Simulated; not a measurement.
# Ga3Se: normal modes, part 2 of 2

Aim: for Ga3Se, compute the harmonic modes.

DFT PBE+D3(BJ), scalar-relativistic, plane waves, PAW. Earlier steps stand in the parts before.

## 4. Normal modes

File input.yaml:

```yaml
crystal:
  lattice:
    - [4.3236103157, 0.0, 0.0]
    - [0.0, 4.3236103157, 0.0]
    - [0.0, 0.0, 8.6472206315]
  atoms:
    - { symbol: Ga, position: [0.0, 0.5, 0.25] }
    - { symbol: Ga, position: [0.0, 0.5, 0.75] }
    - { symbol: Ga, position: [0.5, 0.0, 0.25] }
    - { symbol: Ga, position: [0.5, 0.0, 0.75] }
    - { symbol: Ga, position: [0.5, 0.5, 0.0] }
    - { symbol: Ga, position: [0.5, 0.5, 0.5] }
    - { symbol: Se, position: [0.0, 0.0, 0.0] }
    - { symbol: Se, position: [0.0, 0.0, 0.5] }
basis:
  ecutwfc: 420
kpoints:
  mp_grid: { grid: [12, 12, 6] }
hamiltonian:
  xc: pbe
  dispersion: d3bj
scf:
  occupations: { method: gaussian, width: 0.15 }
output:
  eigenvalues: true
phonons:
  method: fd
  supercell: [1, 1, 1]
  amplitude: 0.02
  eigenvectors: true
  dielectric: false
```

Launch:

```console
$ dft run input.yaml --threads 2 --pin off --max-ram 5120MiB --backend cpu --events-out ev --progress --plain --runs-dir out
```

The program printed:

```text
Warning: RAYON_NUM_THREADS=2 ignored (pool sized by the plan → 2); use --threads N
Engine: dft, x86_64-unknown-linux-gnu
Pseudopotentials: kind: paw
Pseudopotential: Ga, paw, valence charge 13, recommended cutoff 420 eV (normal), Ga.paw
Pseudopotential: Se, paw, valence charge 16, recommended cutoff 420 eV (normal), Se.paw
Functional definition: PBE
  parameter kappa = 0.804
  parameter beta = 0.06672455060314922
  exchange = pbe_x(kappa = kappa, mu = beta*pi^2/3)
  correlation = pbe_c(beta = beta)
Crystal: 8 atoms, lattice volume = 161.648 Å³
Basis set: ecut = 420 eV, 3117 PW (Γ), exchange–correlation on 60×60×120 points (8 copies of the dense FFT grid, shifted against one another)
Bands: 66, of which v1, the nominal top of the filled ones, is band 55 counted from 1 (54 counted from 0)
Symmetry: 32 space group operations
k-points: 112 of 864
Non-local potential: Ga, projectors of the file, l = 0: 2, l = 1: 2, l = 2: 3, l = 3: 1
Non-local potential: Se, projectors of the file, l = 0: 2, l = 1: 2, l = 2: 3, l = 3: 1
PAW form: soft (Blöchl's): semilocal exchange-correlation on the pseudo side does not see the compensation charge
PAW one-centre angular grid: Ga, 590 points (default); XC on 64 Gauss nodes
PAW one-centre angular grid: Se, 590 points (default); XC on 64 Gauss nodes
Initial density: superposition of atomic densities (neutral atoms: chi_scale 0, normalization atom), corrected by the library's trained network
Initial wavefunctions: pseudopotential atomic-orbital guess
Functional: x = pbe(κ = 0.804, μ = 0.2195149727645171), c = pbe(β = 0.06672455060314922)
SCF iter   1: F=—  HF=-33639.130520 eV  |F-HF|=—  |Δ(HF+E_count)|=         —  Δρ=8.20e-4  dr2=6.81e-4  ethr=1.77e-3  ⟨swp⟩=5.9  Hψ=25503  notcnv=0  defer=5
preconditioner: auto → Kerker (q_TF=auto, 2.559 Å⁻¹)  [metal: Δε(μ)=0.011 eV  Ē_g=14.504 eV  σ=0.150 eV  W_gap=0.04  n_scr=46 (ndim 8)  ℏωp=27.7 eV  f_vac=0.000  D(μ)=3.12/eV (n_scr^D=16)]
SCF iter   2: F=—  HF=-33639.127958 eV  |F-HF|=—  |Δ(HF+E_count)|=   2.56e-3  Δρ=5.19e-4  dr2=2.40e-4  ethr=6.19e-7  ⟨swp⟩=2.0  Hψ=14502  notcnv=0  defer=5
SCF iter   3: F=—  HF=-33639.128074 eV  |F-HF|=—  |Δ(HF+E_count)|=   1.16e-4  Δρ=3.23e-4  dr2=1.18e-4  ethr=2.18e-7  ⟨swp⟩=2.0  Hψ=10402  notcnv=0  defer=5
SCF iter   4: F=—  HF=-33639.128206 eV  |F-HF|=—  |Δ(HF+E_count)|=   1.32e-4  Δρ=9.42e-5  dr2=1.52e-5  ethr=1.08e-7  ⟨swp⟩=2.0  Hψ=8783  notcnv=0  defer=5
SCF iter   5: F=—  HF=-33639.128079 eV  |F-HF|=—  |Δ(HF+E_count)|=   1.27e-4  Δρ=4.76e-5  dr2=3.27e-6  ethr=1.39e-8  ⟨swp⟩=2.0  Hψ=13173  notcnv=0  defer=5
SCF iter   6: F=—  HF=-33639.128078 eV  |F-HF|=—  |Δ(HF+E_count)|=   1.34e-6  Δρ=1.88e-5  dr2=5.25e-7  ethr=2.97e-9  ⟨swp⟩=2.0  Hψ=13217  notcnv=0  defer=5
SCF iter   7: F=—  HF=-33639.128078 eV  |F-HF|=—  |Δ(HF+E_count)|=   2.91e-7  Δρ=3.27e-6  dr2=3.41e-8  ethr=4.77e-10  ⟨swp⟩=2.0  Hψ=13219  notcnv=0  defer=5
SCF iter   8: F=—  HF=-33639.128078 eV  |F-HF|=—  |Δ(HF+E_count)|=   1.21e-9  Δρ=1.65e-6  dr2=3.47e-9  ethr=3.10e-11  ⟨swp⟩=2.0  Hψ=12098  notcnv=0  defer=5
SCF iter   9: F=—  HF=-33639.128078 eV  |F-HF|=—  |Δ(HF+E_count)|=  8.22e-10  Δρ=1.05e-6  dr2=1.08e-9  ethr=1.00e-12  ⟨swp⟩=8.2  Hψ=32816  notcnv=0
SCF iter  10: F=-33639.128078 eV  HF=-33639.128078 eV  |F-HF|=2.91e-11  |Δ(HF+E_count)|=   1.31e-9  Δρ=2.32e-7  dr2=7.74e-11  ethr=1.00e-12  ⟨swp⟩=4.0  Hψ=25840  notcnv=0
SCF 1 converged in 10 iterations: F = -33639.128078 eV  dr2 = 7.74e-11
Symmetry: 2 space group operations
k-points: 242 of 864 (time reversal used)
Initial density: handed on by an earlier stage of this run
Initial wavefunctions: those handed on with the density
iter 1 solved again at ethr=1.60e-6 eV; its pass at ethr=3.10e-3 eV (dr2=1.76e-3 eV) is discarded
SCF iter   1: F=—  HF=-33639.128411 eV  |F-HF|=—  |Δ(HF+E_count)|=         —  Δρ=9.37e-4  dr2=1.73e-3  ethr=1.60e-6  ⟨swp⟩=2.0  Hψ=60922  notcnv=0  defer=366
preconditioner: auto → Kerker (q_TF=auto, 2.559 Å⁻¹)  [metal: Δε(μ)=0.004 eV  Ē_g=14.500 eV  σ=0.150 eV  W_gap=0.02  n_scr=46 (ndim 8)  ℏωp=27.7 eV  f_vac=0.000  D(μ)=3.12/eV (n_scr^D=16)]
SCF iter   2: F=—  HF=-33639.128063 eV  |F-HF|=—  |Δ(HF+E_count)|=   3.48e-4  Δρ=4.80e-4  dr2=5.82e-4  ethr=1.57e-6  ⟨swp⟩=1.9  Hψ=16022  notcnv=0  defer=366
SCF iter   3: F=—  HF=-33639.127937 eV  |F-HF|=—  |Δ(HF+E_count)|=   1.26e-4  Δρ=6.73e-5  dr2=2.81e-5  ethr=5.29e-7  ⟨swp⟩=2.0  Hψ=27391  notcnv=0  defer=366
SCF iter   4: F=—  HF=-33639.127829 eV  |F-HF|=—  |Δ(HF+E_count)|=   1.08e-4  Δρ=4.58e-5  dr2=3.05e-6  ethr=2.56e-8  ⟨swp⟩=2.0  Hψ=26178  notcnv=0  defer=366
SCF iter   5: F=—  HF=-33639.127823 eV  |F-HF|=—  |Δ(HF+E_count)|=   5.45e-6  Δρ=1.12e-5  dr2=1.21e-6  ethr=2.78e-9  ⟨swp⟩=2.0  Hψ=26155  notcnv=0  defer=366
SCF iter   6: F=—  HF=-33639.127823 eV  |F-HF|=—  |Δ(HF+E_count)|=   1.78e-8  Δρ=4.52e-6  dr2=7.61e-8  ethr=1.10e-9  ⟨swp⟩=2.0  Hψ=28601  notcnv=0  defer=366
SCF iter   7: F=—  HF=-33639.127823 eV  |F-HF|=—  |Δ(HF+E_count)|=   1.24e-9  Δρ=1.16e-6  dr2=4.03e-9  ethr=6.92e-11  ⟨swp⟩=2.0  Hψ=28607  notcnv=0  defer=366
SCF iter   8: F=—  HF=-33639.127823 eV  |F-HF|=—  |Δ(HF+E_count)|=  7.64e-10  Δρ=5.72e-7  dr2=8.29e-10  ethr=3.67e-12  ⟨swp⟩=2.0  Hψ=28612  notcnv=0  defer=366
SCF iter   9: F=-33639.127823 eV  HF=-33639.127823 eV  |F-HF|=1.46e-11  |Δ(HF+E_count)|=  7.28e-11  Δρ=1.77e-7  dr2=8.01e-11  ethr=1.00e-12  ⟨swp⟩=3.1  Hψ=67450  notcnv=0
SCF 2 converged in 9 iterations: F = -33639.127823 eV  dr2 = 8.01e-11
iter 1 solved again at ethr=5.43e-7 eV; its pass at ethr=3.10e-3 eV (dr2=5.98e-4 eV) is discarded
SCF iter   1: F=—  HF=-33639.128028 eV  |F-HF|=—  |Δ(HF+E_count)|=         —  Δρ=5.73e-4  dr2=5.16e-4  ethr=5.43e-7  ⟨swp⟩=2.0  Hψ=64726  notcnv=0  defer=35
preconditioner: auto → Kerker (q_TF=auto, 2.559 Å⁻¹)  [metal: Δε(μ)=0.011 eV  Ē_g=14.500 eV  σ=0.150 eV  W_gap=0.04  n_scr=46 (ndim 8)  ℏωp=27.7 eV  f_vac=0.000  D(μ)=3.12/eV (n_scr^D=16)]
SCF iter   2: F=—  HF=-33639.127953 eV  |F-HF|=—  |Δ(HF+E_count)|=   7.48e-5  Δρ=3.03e-4  dr2=2.13e-4  ethr=4.69e-7  ⟨swp⟩=1.0  Hψ=15248  notcnv=0  defer=35
SCF iter   3: F=—  HF=-33639.127922 eV  |F-HF|=—  |Δ(HF+E_count)|=   3.12e-5  Δρ=5.32e-5  dr2=1.55e-5  ethr=1.94e-7  ⟨swp⟩=2.1  Hψ=24717  notcnv=0  defer=35
SCF iter   4: F=—  HF=-33639.127805 eV  |F-HF|=—  |Δ(HF+E_count)|=   1.16e-4  Δρ=2.78e-5  dr2=9.65e-7  ethr=1.41e-8  ⟨swp⟩=2.0  Hψ=26175  notcnv=0  defer=35
SCF iter   5: F=—  HF=-33639.127802 eV  |F-HF|=—  |Δ(HF+E_count)|=   3.19e-6  Δρ=7.53e-6  dr2=2.77e-7  ethr=8.78e-10  ⟨swp⟩=2.0  Hψ=26172  notcnv=0  defer=35
SCF iter   6: F=—  HF=-33639.127802 eV  |F-HF|=—  |Δ(HF+E_count)|=   4.22e-8  Δρ=2.23e-6  dr2=1.87e-8  ethr=2.52e-10  ⟨swp⟩=2.1  Hψ=25614  notcnv=0  defer=35
SCF iter   7: F=—  HF=-33639.127802 eV  |F-HF|=—  |Δ(HF+E_count)|=   2.47e-9  Δρ=7.10e-7  dr2=1.38e-9  ethr=1.70e-11  ⟨swp⟩=2.0  Hψ=17216  notcnv=0  defer=35
SCF iter   8: F=—  HF=-33639.127802 eV  |F-HF|=—  |Δ(HF+E_count)|=  2.84e-10  Δρ=2.98e-7  dr2=1.39e-10  ethr=1.25e-12  ⟨swp⟩=2.0  Hψ=27617  notcnv=0  defer=35
SCF iter   9: F=-33639.127802 eV  HF=-33639.127802 eV  |F-HF|=7.28e-12  |Δ(HF+E_count)|=  1.38e-10  Δρ=1.15e-7  dr2=2.50e-11  ethr=1.00e-12  ⟨swp⟩=4.8  Hψ=57757  notcnv=0
SCF 3 converged in 9 iterations: F = -33639.127802 eV  dr2 = 2.50e-11
Symmetry: 1 space group operations
k-points: 436 of 864 (time reversal used)
iter 1 solved again at ethr=3.81e-7 eV; its pass at ethr=3.10e-3 eV (dr2=4.19e-4 eV) is discarded
SCF iter   1: F=—  HF=-33639.127972 eV  |F-HF|=—  |Δ(HF+E_count)|=         —  Δρ=5.67e-4  dr2=3.54e-4  ethr=3.81e-7  ⟨swp⟩=2.0  Hψ=120030  notcnv=0  defer=106
preconditioner: auto → Kerker (q_TF=auto, 2.559 Å⁻¹)  [metal: Δε(μ)=0.008 eV  Ē_g=14.500 eV  σ=0.150 eV  W_gap=0.03  n_scr=46 (ndim 8)  ℏωp=27.7 eV  f_vac=0.000  D(μ)=3.12/eV (n_scr^D=16)]
SCF iter   2: F=—  HF=-33639.127905 eV  |F-HF|=—  |Δ(HF+E_count)|=   6.67e-5  Δρ=2.95e-4  dr2=1.28e-4  ethr=3.22e-7  ⟨swp⟩=1.1  Hψ=27493  notcnv=0  defer=106
SCF iter   3: F=—  HF=-33639.127883 eV  |F-HF|=—  |Δ(HF+E_count)|=   2.20e-5  Δρ=4.35e-5  dr2=8.65e-6  ethr=1.17e-7  ⟨swp⟩=2.0  Hψ=46631  notcnv=0  defer=106
SCF iter   4: F=—  HF=-33639.127765 eV  |F-HF|=—  |Δ(HF+E_count)|=   1.18e-4  Δρ=1.76e-5  dr2=7.09e-7  ethr=7.86e-9  ⟨swp⟩=2.4  Hψ=47273  notcnv=0  defer=106
SCF iter   5: F=—  HF=-33639.127765 eV  |F-HF|=—  |Δ(HF+E_count)|=   5.39e-7  Δρ=7.08e-6  dr2=2.97e-7  ethr=6.45e-10  ⟨swp⟩=2.0  Hψ=51495  notcnv=0  defer=106
SCF iter   6: F=—  HF=-33639.127765 eV  |F-HF|=—  |Δ(HF+E_count)|=   6.10e-9  Δρ=2.70e-6  dr2=5.73e-8  ethr=2.70e-10  ⟨swp⟩=2.0  Hψ=47024  notcnv=0  defer=106
SCF iter   7: F=—  HF=-33639.127765 eV  |F-HF|=—  |Δ(HF+E_count)|=   8.24e-9  Δρ=1.52e-6  dr2=9.70e-9  ethr=5.21e-11  ⟨swp⟩=2.0  Hψ=51447  notcnv=0  defer=106
SCF iter   8: F=—  HF=-33639.127765 eV  |F-HF|=—  |Δ(HF+E_count)|=  9.09e-10  Δρ=5.94e-7  dr2=2.05e-9  ethr=8.82e-12  ⟨swp⟩=2.8  Hψ=45006  notcnv=0  defer=106
SCF iter   9: F=-33639.127765 eV  HF=-33639.127765 eV  |F-HF|=1.46e-11  |Δ(HF+E_count)|=  8.00e-11  Δρ=1.50e-7  dr2=6.41e-11  ethr=1.00e-12  ⟨swp⟩=3.1  Hψ=109411  notcnv=0
SCF 4 converged in 9 iterations: F = -33639.127765 eV  dr2 = 6.41e-11
SCF converged after 10 iterations
Free energy (F): -33639.128078 eV
Harris-Foulkes:  -33639.128078 eV  (|F-HF|=2.91e-11)
Internal energy: -33639.093020 eV  (E = F + TS)
E sigma→0 (E₀):  -33639.110549 eV
Entropy (-TS):   -0.035058 eV (-4.382 meV/atom)
Fermi energy:    9.654511 eV
--- Per-component energies (eV) ---
  E_band       = -953.119036
  E_kinetic    = 921.375257
  E_local      = -15202.703527  (includes V_loc(G=0)·N_el)
  E_nonlocal   = 1336.956947
  E_hartree    = 7258.438750
  E_xc         = -626.406679
  E_vxc        = -546.284215  (∫ρ·V_xc dr)
  E_paw        = -15725.795524  (= ΣΔE_a)
  E_vpaw       = -1979.339264  (= ΣTr[D̂ρ^β])
  E_aug_tail   = -0.001782  (compensation charges beyond the density's cutoff)
  E_ewald      = -11598.426759
  E_disp       = -2.529702  (pairwise vdW)
  E_smearing   = -0.035058  (= −TS)
  E_closure    = -0.000000  (closes the sum)
  Σ components = -33639.128078   (vs F -33639.128078, Δ=0.00e0)
--- Forces (eV/Å), atoms counted from 1 ---
  atom   1  Ga     0.00000000     0.00000000     0.00000000
  atom   2  Ga     0.00000000     0.00000000     0.00000000
  atom   3  Ga     0.00000000     0.00000000     0.00000000
  atom   4  Ga     0.00000000     0.00000000     0.00000000
  atom   5  Ga     0.00000000    -0.00000000     0.00000000
  atom   6  Ga     0.00000000    -0.00000000     0.00000000
  atom   7  Se     0.00000000     0.00000000     0.00000000
  atom   8  Se     0.00000000     0.00000000     0.00000000
  max |Σ_I F_I| component: 1.06e-28 eV/Å
--- Band table (eV; the first three rows and the last of 112) ---
  k-point 0: bands = ["-38.4322", "-38.4322", "-38.4322", "-38.4322", "-38.4322", "-38.4322", "-38.4322", "-38.4322", "-38.4322", "-38.4321", "-5.4434", "-5.3934", "-5.3934", "-5.3934", "-5.3761", "-5.3339", "-5.3339", "-5.3330", "-5.2970", "-5.2944", "-5.2944", "-5.2692", "-5.2540", "-5.2512", "-5.2452", "-5.2452", "-5.2374", "-5.2374", "-5.2374", "-5.2146", "-5.2146", "-5.2018", "-5.1599", "-5.1599", "-5.1580", "-5.1485", "-5.0977", "-5.0977", "-5.0977", "-5.0977", "-4.2592", "-3.8266", "0.6980", "2.0484", "4.3640", "5.5877", "5.5877", "5.5877", "6.6066", "6.6066", "6.9242", "6.9242", "7.7516", "8.5362", "9.2660", "9.2660", "10.6960", "11.3526", "11.3526", "11.3526", "14.0261", "14.0732", "14.0732", "14.2565", "14.2565", "14.2565"]
  k-point 1: bands = ["-38.4322", "-38.4322", "-38.4322", "-38.4322", "-38.4322", "-38.4322", "-38.4322", "-38.4322", "-38.4322", "-38.4322", "-5.4371", "-5.3924", "-5.3893", "-5.3893", "-5.3774", "-5.3383", "-5.3332", "-5.3307", "-5.3121", "-5.3082", "-5.3082", "-5.2763", "-5.2528", "-5.2445", "-5.2445", "-5.2384", "-5.2379", "-5.2379", "-5.2341", "-5.1998", "-5.1998", "-5.1955", "-5.1627", "-5.1598", "-5.1582", "-5.1508", "-5.1030", "-5.1030", "-5.0977", "-5.0977", "-4.2354", "-3.8621", "0.7963", "1.9738", "4.3650", "5.2383", "5.6356", "5.6356", "6.5005", "6.5005", "6.9635", "7.4274", "7.6678", "8.6152", "9.4458", "9.4458", "10.8844", "11.1960", "11.2588", "11.2588", "13.0894", "13.8091", "13.9640", "13.9640", "14.0256", "14.0256"]
  k-point 2: bands = ["-38.4322", "-38.4322", "-38.4322", "-38.4322", "-38.4322", "-38.4322", "-38.4322", "-38.4322", "-38.4322", "-38.4322", "-5.4191", "-5.3895", "-5.3808", "-5.3773", "-5.3773", "-5.3616", "-5.3338", "-5.3338", "-5.3313", "-5.3240", "-5.3217", "-5.2916", "-5.2495", "-5.2430", "-5.2430", "-5.2412", "-5.2393", "-5.2393", "-5.2084", "-5.1823", "-5.1714", "-5.1711", "-5.1711", "-5.1598", "-5.1585", "-5.1574", "-5.1184", "-5.1184", "-5.0977", "-5.0977", "-4.1673", "-3.9532", "1.0622", "1.7513", "4.3910", "4.7792", "5.7756", "5.7756", "6.2576", "6.2576", "7.0781", "7.4724", "8.2730", "8.7932", "9.8960", "9.8960", "10.9310", "10.9521", "10.9521", "11.3908", "11.9295", "12.9613", "13.7125", "13.7125", "13.7574", "13.7574"]
  k-point 111: bands = ["-38.4322", "-38.4322", "-38.4322", "-38.4322", "-38.4322", "-38.4322", "-38.4321", "-38.4321", "-38.4321", "-38.4321", "-5.4550", "-5.4550", "-5.3249", "-5.3249", "-5.3249", "-5.3249", "-5.3156", "-5.3156", "-5.2993", "-5.2993", "-5.2993", "-5.2993", "-5.2923", "-5.2923", "-5.2373", "-5.2373", "-5.2130", "-5.2130", "-5.2076", "-5.2076", "-5.1983", "-5.1983", "-5.1983", "-5.1983", "-5.1538", "-5.1538", "-5.1537", "-5.1537", "-5.1537", "-5.1537", "-3.2558", "-3.2558", "2.9619", "2.9619", "2.9619", "2.9619", "3.4890", "3.4890", "5.3341", "5.3341", "6.7887", "6.7887", "6.7887", "6.7887", "7.8936", "7.8936", "11.6133", "11.6133", "13.2533", "13.2533", "13.2533", "13.2533", "15.6444", "15.6444", "16.4260", "16.4260"]
--- Phonons: 3 displaced members + reference (amplitude 0.02 Å, Σ member SCF iterations 27) ---
  symmetry images taken by strict's conditions (phonons.symmetry_images: auto; settled by no image being taken that strict refuses)
  ASR residual: 2.490e-4 → 0.000e0 eV/Å²; symmetrization residual: 1.026e-4 eV/Å²
  pairwise dispersion correction: d3bj (s6 = 1.0, s8 = 0.7875, a1 = 0.4289, a2_bohr = 4.4407), with the weights of each atom's references fixed at the reference crystal's, and the forces and stress that the weights' published response gives there kept as a pressure on the atom's counted neighbours (hamiltonian.dispersion)
  largest component of a force at the reference: 5.3e-29 eV/Å
  ASR residual per site (eV/Å²): 2.49e-4 2.49e-4 2.49e-4 2.49e-4 2.02e-4 2.02e-4 1.20e-4 1.20e-4
  Γ frequencies (cm⁻¹): 0.00 0.00 0.00 12.09 12.13 12.13 27.47 27.47 46.60 46.60 57.78 57.78 57.78 60.63 76.43 87.66 88.25 88.25 101.70 101.70 107.33 129.62 129.63 129.63
  density of states and harmonic sums: on the 14×14×7 q-mesh, interpolated from the force constants of a 1×1×1 supercell (no non-analytic term)
  largest difference from the sums on the solved wave vectors: F 3.24e-1 eV, S 5.82e-4 and C_V 2.58e-4 eV/K
  zero-point energy: 0.104124 eV/cell   skipped modes (ω ≤ 0): 3   left out of the sums: 9.11e-5 of the cell's modes: C_V's classical limit lies that fraction below 3 k_B per atom; for a crystal, a wire or a layer, F and S can be off by more, and a phonons.interpolated_qmesh denser along its periods is the remedy for the sampling
```

Wall time 4 min (2 threads of Intel Xeon 6975P-C (Granite Rapids), shared host); peak memory 3.2 GiB.

Wavenumbers in cm⁻¹, from the file of eigenvectors (i: imaginary; no LO–TO term): 1: 0, 2: 0, 3: 0, 4: 12, 5: 12, 6: 12, 7: 27, 8: 27, 9: 47, 10: 47, 11: 58, 12: 58, 13: 58, 14: 61, 15: 76, 16: 88, 17: 88, 18: 88, 19: 102, 20: 102, 21: 107, 22: 130, 23: 130, 24: 130. The cell doubles the primitive one, so its zone centre also holds the primitive cell's point q = (0, 0, 1/2). Three modes near zero are the rigid translations.

## 5. Outcome

The summary covers parts 1 to 2.

```
                                                                                quantity                  value
                                                                                   modes  24 from 0 to 130 cm⁻¹
step 3, run with pseudopotentials.kind paw, pseudopotentials.source jth (against step 2)              converged
```

In words: No mode of this cell is imaginary beyond 10 cm⁻¹; other wave vectors were not probed. The final runs have no spin polarisation, so no magnetic state was tried and one may lie lower.
